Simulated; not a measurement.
# NiPt: compression at zero temperature

A pressure series on NiPt (-2 to 5 GPa): equation of state, axes and gap.

Method: DFT PBEsol, scalar-relativistic, plane waves, PAW.

1 further run of the same task is left out (set aside as unsound or not needed).

### Step 1. The structure to begin with

Symmetry: P4/mmm, No. 123, tetragonal system. Conventional cell: a = 2.680 Å, b = 2.680 Å, c = 3.575 Å, α = 90.00°, β = 90.00°, γ = 90.00°. Around Ni (site symmetry 4/mmm) lie 8 Pt at 2.61 Å and 4 Ni at 2.68 Å. Pt (site symmetry 4/mmm) is surrounded by 8 Ni at 2.61 Å and 4 Pt at 2.68 Å.

As a file:

```
CELL_PARAMETERS angstrom
2.68012 0.00000 0.00000
0.00000 2.68012 0.00000
0.00000 0.00000 3.57524
ATOMIC_POSITIONS crystal
Ni 0.50000 0.50000 0.50000
Pt 0.00000 0.00000 0.00000
```

It goes back to an entry of the Materials Project, which need not be the stable form.

It is the result of an earlier relaxation at this level (volume 12.84 Å³/atom; gap on the mesh: none (metal), site moments up to 0.7 μB).

### Step 2. -2 GPa

input.yaml

```yaml
crystal:
  lattice:
    - [2.697467496, 0.0, 0.0]
    - [0.0, 2.697467496, 0.0]
    - [0.0, 0.0, 3.5983757937]
  atoms:
    - { symbol: Ni, position: [0.5, 0.5, 0.5], spin: 0.77 }
    - { symbol: Pt, position: [0.0, 0.0, 0.0], spin: 0.36 }
basis:
  ecutwfc: 420
kpoints:
  mp_grid: { grid: [16, 16, 12] }
hamiltonian:
  xc: pbesol
scf:
  occupations: { method: gaussian, width: 0.1 }
output:
  forces: true
  stress: true
  eigenvalues: true
  populations: true
magnetization:
  spin_polarized: true
relax:
  adjacent_minimum: "off"
  f_tol: 0.008
  max_steps: 50
  cell: { stress_tol: 0.08, p_target: -2.0 }
```

Standard output:

```text
Warning: RAYON_NUM_THREADS=1 ignored (pool sized by the plan → 1); use --threads N
Engine: dft, x86_64-unknown-linux-gnu
Pseudopotentials: kind: paw
Pseudopotential: Ni, paw, valence charge 18, recommended cutoff 420 eV (normal), Ni.paw
Pseudopotential: Pt, paw, valence charge 18, recommended cutoff 420 eV (normal), Pt.paw
Functional definition: PBEsol
  exchange = pbesol_x
  correlation = pbesol_c
Crystal: 2 atoms, lattice volume = 26.183 Å³
Basis set: ecut = 420 eV, 521 PW (Γ), exchange–correlation on 40×40×50 points (8 copies of the dense FFT grid, shifted against one another)
Bands: 23, of which v1, the nominal top of the filled ones, is band 18 counted from 1 (17 counted from 0)
Symmetry: 16 space group operations
Space group: P4/mmm (ITA 123), of the structure as read, at distance tolerance 3.0e-5 Å
Magnetic group: BNS 123.339 (UNI 999), of the structure as read, at distance tolerance 3.0e-5 Å
k-points: 315 of 3072
Non-local potential: Ni, projectors of the file, l = 0: 3, l = 1: 2, l = 2: 3, l = 3: 1
Non-local potential: Pt, projectors of the file, l = 0: 3, l = 1: 2, l = 2: 2, l = 3: 1
PAW form: soft (Blöchl's): semilocal exchange-correlation on the pseudo side does not see the compensation charge
PAW frozen core: Ni, regenerated for the run's functional, and the local potential with it (the file was generated under x = pbe(κ = 0.804, μ = 0.2195149727645171), c = pbe(β = 0.06672455060314922))
PAW frozen core: Pt, regenerated for the run's functional, and the local potential with it (the file was generated under x = pbe(κ = 0.804, μ = 0.2195149727645171), c = pbe(β = 0.06672455060314922))
PAW one-centre angular grid: Ni, 590 points (default); XC on 64 Gauss nodes
PAW one-centre angular grid: Pt, 590 points (default); XC on 64 Gauss nodes
Initial density: superposition of atomic densities (chi_scale 0.1, normalization cell)
Starting moments: Σ|m| = 1.13 μB on 2 of 2 sites
Initial wavefunctions: pseudopotential atomic-orbital guess
Functional: x = pbesol(κ = 0.804, μ = 0.12345679012345678), c = pbesol(β = 0.046)
SCF iter   1: F=—  HF=-18188.072319 eV  |F-HF|=—  |Δ(HF+E_count)|=         —  Δρ=4.93e-2 (↑4.34e-2 ↓4.93e-2)  dr2=2.44e0  dr2_m=5.63e-2  M=1.089 μB ∫|m|=1.116 μB  β_m=0.30  ethr=3.10e-3  ⟨swp⟩=4.8  Hψ=53611  notcnv=0
Mixer restart at iter 1: flushing history
preconditioner: auto → none  [metal: Δε(μ)=0.001 eV  Ē_g=10.049 eV  σ=0.100 eV  W_gap=0.01  n_scr=6 (ndim 8)  ℏωp=32.5 eV  f_vac=0.000  D(μ)=3.65/eV (n_scr^D=56)  sad-step TF]
SCF iter   2: F=—  HF=-18188.294655 eV  |F-HF|=—  |Δ(HF+E_count)|=   2.22e-1  Δρ=3.63e-2 (↑3.63e-2 ↓3.62e-2)  dr2=1.74e0  dr2_m=1.91e-2  M=1.067 μB ∫|m|=1.104 μB  β_m=0.51  ethr=3.10e-3  ⟨swp⟩=2.0  Hψ=22154  notcnv=0  defer=282
SCF iter   3: F=—  HF=-18189.782390 eV  |F-HF|=—  |Δ(HF+E_count)|=    1.49e0  Δρ=8.73e-2 (↑6.47e-2 ↓8.73e-2)  dr2=4.65e0  dr2_m=3.56e-2  M=1.123 μB ∫|m|=1.186 μB  β_m=0.42  ethr=3.10e-3  ⟨swp⟩=3.7  Hψ=31260  notcnv=0  defer=282  recentre
SCF iter   4: F=—  HF=-18188.920031 eV  |F-HF|=—  |Δ(HF+E_count)|=   8.62e-1  Δρ=8.53e-3 (↑8.30e-3 ↓8.53e-3)  dr2=4.75e-2  dr2_m=1.34e-3  M=1.058 μB ∫|m|=1.127 μB  β_m=0.56  ethr=3.10e-3  ⟨swp⟩=2.6  Hψ=27208  notcnv=0  defer=283
SCF iter   5: F=—  HF=-18188.950272 eV  |F-HF|=—  |Δ(HF+E_count)|=         —  Δρ=5.64e-3 (↑2.22e-3 ↓5.64e-3)  dr2=1.15e-2  dr2_m=1.07e-3  M=1.054 μB ∫|m|=1.130 μB  β_m=0.56  ethr=1.32e-4  ⟨swp⟩=2.5  Hψ=25321  notcnv=0  defer=286
Mixer restart at iter 5: flushing history
SCF iter   6: F=—  HF=-18188.969752 eV  |F-HF|=—  |Δ(HF+E_count)|=   1.95e-2  Δρ=8.18e-3 (↑4.63e-3 ↓8.18e-3)  dr2=3.29e-2  dr2_m=1.11e-3  M=1.079 μB ∫|m|=1.159 μB  β_m=0.35  ethr=3.20e-5  ⟨swp⟩=2.0  Hψ=27439  notcnv=0  defer=297  recentre
SCF iter   7: F=—  HF=-18188.959120 eV  |F-HF|=—  |Δ(HF+E_count)|=   1.06e-2  Δρ=4.11e-3 (↑9.50e-4 ↓4.11e-3)  dr2=4.44e-3  dr2_m=8.21e-4  M=1.050 μB ∫|m|=1.129 μB  β_m=0.18  ethr=3.20e-5  ⟨swp⟩=2.3  Hψ=28386  notcnv=0  defer=295
SCF iter   8: F=—  HF=-18188.961836 eV  |F-HF|=—  |Δ(HF+E_count)|=   2.72e-3  Δρ=1.40e-3 (↑6.72e-4 ↓1.40e-3)  dr2=1.64e-4  dr2_m=2.32e-4  M=1.054 μB ∫|m|=1.134 μB  β_m=0.40  ethr=1.23e-5  ⟨swp⟩=2.0  Hψ=17004  notcnv=0  defer=296
SCF iter   9: F=—  HF=-18188.964971 eV  |F-HF|=—  |Δ(HF+E_count)|=   3.13e-3  Δρ=1.02e-3 (↑4.30e-4 ↓1.02e-3)  dr2=6.93e-5  dr2_m=1.23e-4  M=1.040 μB ∫|m|=1.122 μB  β_m=0.49  ethr=4.56e-7  ⟨swp⟩=2.0  Hψ=24441  notcnv=0  defer=295
SCF iter  10: F=—  HF=-18188.965035 eV  |F-HF|=—  |Δ(HF+E_count)|=   6.47e-5  Δρ=2.92e-4 (↑6.41e-5 ↓2.92e-4)  dr2=1.53e-5  dr2_m=5.16e-6  M=1.038 μB ∫|m|=1.120 μB  β_m=0.61  ethr=1.92e-7  ⟨swp⟩=1.8  Hψ=17281  notcnv=0  defer=295
SCF iter  11: F=—  HF=-18188.965046 eV  |F-HF|=—  |Δ(HF+E_count)|=   1.05e-5  Δρ=4.35e-5 (↑1.81e-5 ↓4.35e-5)  dr2=2.85e-7  dr2_m=1.03e-7  M=1.037 μB ∫|m|=1.119 μB  β_m=0.71  ethr=4.24e-8  ⟨swp⟩=2.2  Hψ=20639  notcnv=0  defer=295
SCF iter  12: F=—  HF=-18188.965047 eV  |F-HF|=—  |Δ(HF+E_count)|=   1.03e-6  Δρ=1.48e-5 (↑1.13e-5 ↓1.48e-5)  dr2=5.82e-9  dr2_m=3.91e-8  M=1.037 μB ∫|m|=1.119 μB  β_m=0.80  ethr=7.93e-10  ⟨swp⟩=2.2  Hψ=25761  notcnv=0  defer=295
SCF iter  13: F=-18188.965047 eV  HF=-18188.965047 eV  |F-HF|=6.49e-9  |Δ(HF+E_count)|=   1.20e-9  Δρ=4.74e-6 (↑2.23e-6 ↓4.74e-6)  dr2=7.33e-9  dr2_m=4.83e-10  M=1.037 μB ∫|m|=1.119 μB  ethr=1.62e-11  ⟨swp⟩=4.4  Hψ=49270  notcnv=0
SCF 1 converged in 13 iterations: F = -18188.965047 eV  dr2 = 7.33e-9
relax step   1: F+E_penalty+E_count = -18188.96504694 eV  Δ(F+E_penalty+E_count) = +0.000e0 eV  max|allowed force component| = 2.268e-29 eV/Å  Δτ_max = 0.0000 Å  P = -4.619 GPa  Ω = 26.183 Å³  (13 SCF iters, dr2 threshold 1.00e-7 eV, accepted)
[... 18 lines left out ...]
relax step   2: F+E_penalty+E_count = -18188.97203493 eV  Δ(F+E_penalty+E_count) = -6.988e-3 eV  max|allowed force component| = 2.662e-29 eV/Å  Δτ_max = 0.0000 Å  P = -1.208 GPa  Ω = 25.810 Å³  energy of the carried Pulay correction = +1.401e-4 eV  (9 SCF iters, dr2 threshold 2.00e-7 eV, accepted)
[... 12 lines left out ...]
relax step   3: F+E_penalty+E_count = -18188.97115267 eV  Δ(F+E_penalty+E_count) = +8.823e-4 eV  max|allowed force component| = 2.524e-29 eV/Å  Δτ_max = 0.0000 Å  P = -2.023 GPa  Ω = 25.896 Å³  energy of the carried Pulay correction = +1.075e-4 eV  (8 SCF iters, dr2 threshold 2.00e-7 eV, accepted)
[... 14 lines left out ...]
relax step   4: F+E_penalty+E_count = -18188.97104206 eV  Δ(F+E_penalty+E_count) = +1.106e-4 eV  max|allowed force component| = 6.114e-30 eV/Å  Δτ_max = 0.0000 Å  P = -2.018 GPa  Ω = 25.896 Å³  stress off target by 4.37e-2 GPa  SCF on the basis re-selected at this cell (its energy is not comparable with the rows above)  (9 SCF iters)
basis re-selected at this cell: Δ(F+E_penalty+E_count) = +1.106e-4 eV, ΔP = +0.005 GPa vs the last step (what re-selecting the basis moved, of the pressure what is left beyond the Pulay correction that the steps carried, after the strain that the cell walked since its last selection, with what the two solves' SCF thresholds leave and, on support functions, any second-order correction that the steps lacked; it is no measure of the basis error at this ecutwfc). The dense FFT grid was sized anew with the basis: this SCF ran on 18×18×24 points, the steps before it on 20×20×25, so part of this shift can come from that change (see relax.cell in the input reference). This SCF's stress stands 4.37e-2 GPa from its target on what of the cell is left free (relax.cell.stress_tol is 8.00e-2 GPa) and its largest allowed force component is 6.11e-30 eV/Å (relax.f_tol is 8.00e-3 eV/Å): within both
SCF converged after 9 iterations
Magnetization: 1.0171 μB (18.5086 up, 17.4914 down)
Absolute magnetization: 1.0973 μB (∫|ρ↑−ρ↓|, with the PAW one-centre terms)
Spin contamination: 0.0094 ħ² per cell (⟨S²⟩ above its minimum at these occupations)
Per-site moments (μB) at R_I (Å): [(0.7132770031752103, 1.0778641059895016), (0.33500207840552637, 1.0778641059895016)]
Free energy (F): -18188.971042 eV
Harris-Foulkes:  -18188.971042 eV  (|F-HF|=3.64e-11)
Internal energy: -18188.955629 eV  (E = F + TS)
E sigma→0 (E₀):  -18188.963336 eV
Entropy (-TS):   -0.015413 eV (-7.707 meV/atom)
Fermi energy:    21.093599 eV
--- Per-component energies (eV) ---
  E_band       = -399.823625
  E_kinetic    = 920.631114
  E_local      = -4977.976348  (includes V_loc(G=0)·N_el)
  E_nonlocal   = 841.237823
  E_hartree    = 2022.719547
  E_xc         = -345.027393
  E_vxc        = -412.011077  (∫ρ·V_xc dr)
  E_paw        = -10912.676712  (= ΣΔE_a)
  E_vpaw       = -817.145284  (= ΣTr[D̂ρ^β])
  E_aug_tail   = 0.000701  (compensation charges beyond the density's cutoff)
  E_ewald      = -5738.348630
  E_core_change = 0.484270  (= ΣΔE_core)
  E_smearing   = -0.015413  (= −TS)
  E_closure    = 0.000000  (closes the sum)
  Σ components = -18188.971042   (vs F -18188.971042, Δ=0.00e0)
--- Forces (eV/Å), atoms counted from 1 ---
  atom   1  Ni     0.00000000     0.00000000     0.00000000
  atom   2  Pt    -0.00000000     0.00000000     0.00000000
  max |Σ_I F_I| component: 1.30e-29 eV/Å
--- Stress (GPa, compression-positive) ---
       -2.004899       0.000000       0.000000
        0.000000      -2.004899       0.000000
        0.000000       0.000000      -2.043704
  P = ⅓ Tr σ = -2.0178 GPa (-20.178 kbar)
--- Band table (eV; the first three rows and the last of 630) ---
  k-point 0 ↑: bands = ["-82.1410", "-77.5784", "-42.7352", "-42.6231", "-42.6231", "-31.7276", "-31.6348", "-31.6348", "11.1833", "14.8192", "14.8761", "17.9430", "17.9430", "18.7929", "19.4422", "19.9539", "20.9069", "21.0151", "21.0151", "23.8620", "31.8164", "32.9490", "32.9490"]
  k-point 1 ↑: bands = ["-82.1410", "-77.5785", "-42.7352", "-42.6231", "-42.6231", "-31.7286", "-31.6349", "-31.6349", "11.2764", "14.8429", "14.9133", "17.9759", "17.9759", "18.7547", "19.4616", "19.9160", "20.8842", "20.9275", "20.9275", "23.3989", "32.3889", "33.1462", "33.1462"]
  k-point 2 ↑: bands = ["-82.1410", "-77.5785", "-42.7351", "-42.6230", "-42.6230", "-31.7313", "-31.6349", "-31.6349", "11.5480", "14.9101", "15.0165", "18.0745", "18.0745", "18.6484", "19.5182", "19.8070", "20.6847", "20.6847", "20.8188", "22.3134", "33.7143", "33.7143", "33.7815"]
  k-point 314 ↓: bands = ["-81.2587", "-77.3455", "-41.8449", "-41.8318", "-41.8318", "-31.7206", "-31.7206", "-31.4204", "14.9407", "16.2406", "16.2406", "18.2934", "18.8472", "18.8472", "19.8702", "20.1854", "21.0866", "22.2071", "28.5223", "28.5247", "28.5247", "29.9639", "30.2962"]
--- Relaxed structure (3 steps of the walk, 3 accepted, 1 SCFs on fresh bases) ---
  F+E_penalty+E_count = -18188.97104206 eV   max|allowed force component| = 6.114e-30 eV/Å   (the final SCF, on the basis selected at the relaxed cell)
  cell:  # Å, volume = 25.8961 Å³
    - [2.6862190087569098, 0.0, 0.0]
    - [0.0, 2.6862190087569098, 0.0]
    - [0.0, 0.0, 3.588817668781]
  atoms:
    - { symbol: Ni, position: [0.5, 0.5, 0.5] }
    - { symbol: Pt, position: [-1.3944864685892475e-37, 5.229324257209679e-38, 0.0] }
--- Löwdin populations: 2 sites ---
  site symbol       q [e]    m [muB]
     0     Ni     17.6366     0.6876
     1     Pt     17.9895     0.3621
  spilling = 0.010386 (of n_electrons = 36.000000)
```

Run time: 2 min. Hardware: 1 thread of an x86-64 CPU, shared host; peak memory 0.63 GiB.

The steps of the relaxation:

| step | E - E(step 1) (eV/cell) | largest force component (eV/Å) | pressure (GPa) | volume (Å³) |
| --- | --- | --- | --- | --- |
| 1 | 0.0000 | 0.0000 | -4.62 | 26.18 |
| 2 | -0.0070 | 0.0000 | -1.21 | 25.81 |
| 3 | -0.0061 | 0.0000 | -2.02 | 25.90 |
| 4 | -0.0060 | 0.0000 | -2.02 | 25.90 |

Step 1 is the start. Step 4 repeats the geometry before it on a plane-wave basis chosen anew for that cell, so its energy need not be comparable with the rows above.

«Before» is this run's own start.

|  | before | after | change |
| --- | --- | --- | --- |
| a (Å) | 2.697 | 2.686 | -0.4 % |
| b (Å) | 2.697 | 2.686 | -0.4 % |
| c (Å) | 3.598 | 3.589 | -0.3 % |
| volume (Å³/atom) | 13.09 | 12.95 | -1.1 % |
| shortest distance (Å) | 2.622 | 2.613 | -0.3 % |
| space group (0.01 Å) | P4/mmm | P4/mmm | same |

The run keeps the 16 symmetry operations of the start, so it could not have lowered the symmetry.

Per atom:

```
atom  moment in the atom's sphere (μB)  Löwdin electrons
 Ni1                              0.71             17.64
 Pt2                              0.34             17.99
```

The Löwdin counts miss 0.37 of the 36 electrons, which the atomic orbitals do not span, so they are no charges.

Each run starts from the neighbouring pressure's cell, scaled by a guess. What is minimised is E + PV, not the energy in the table.

(Part 1 of 3 ends here.)
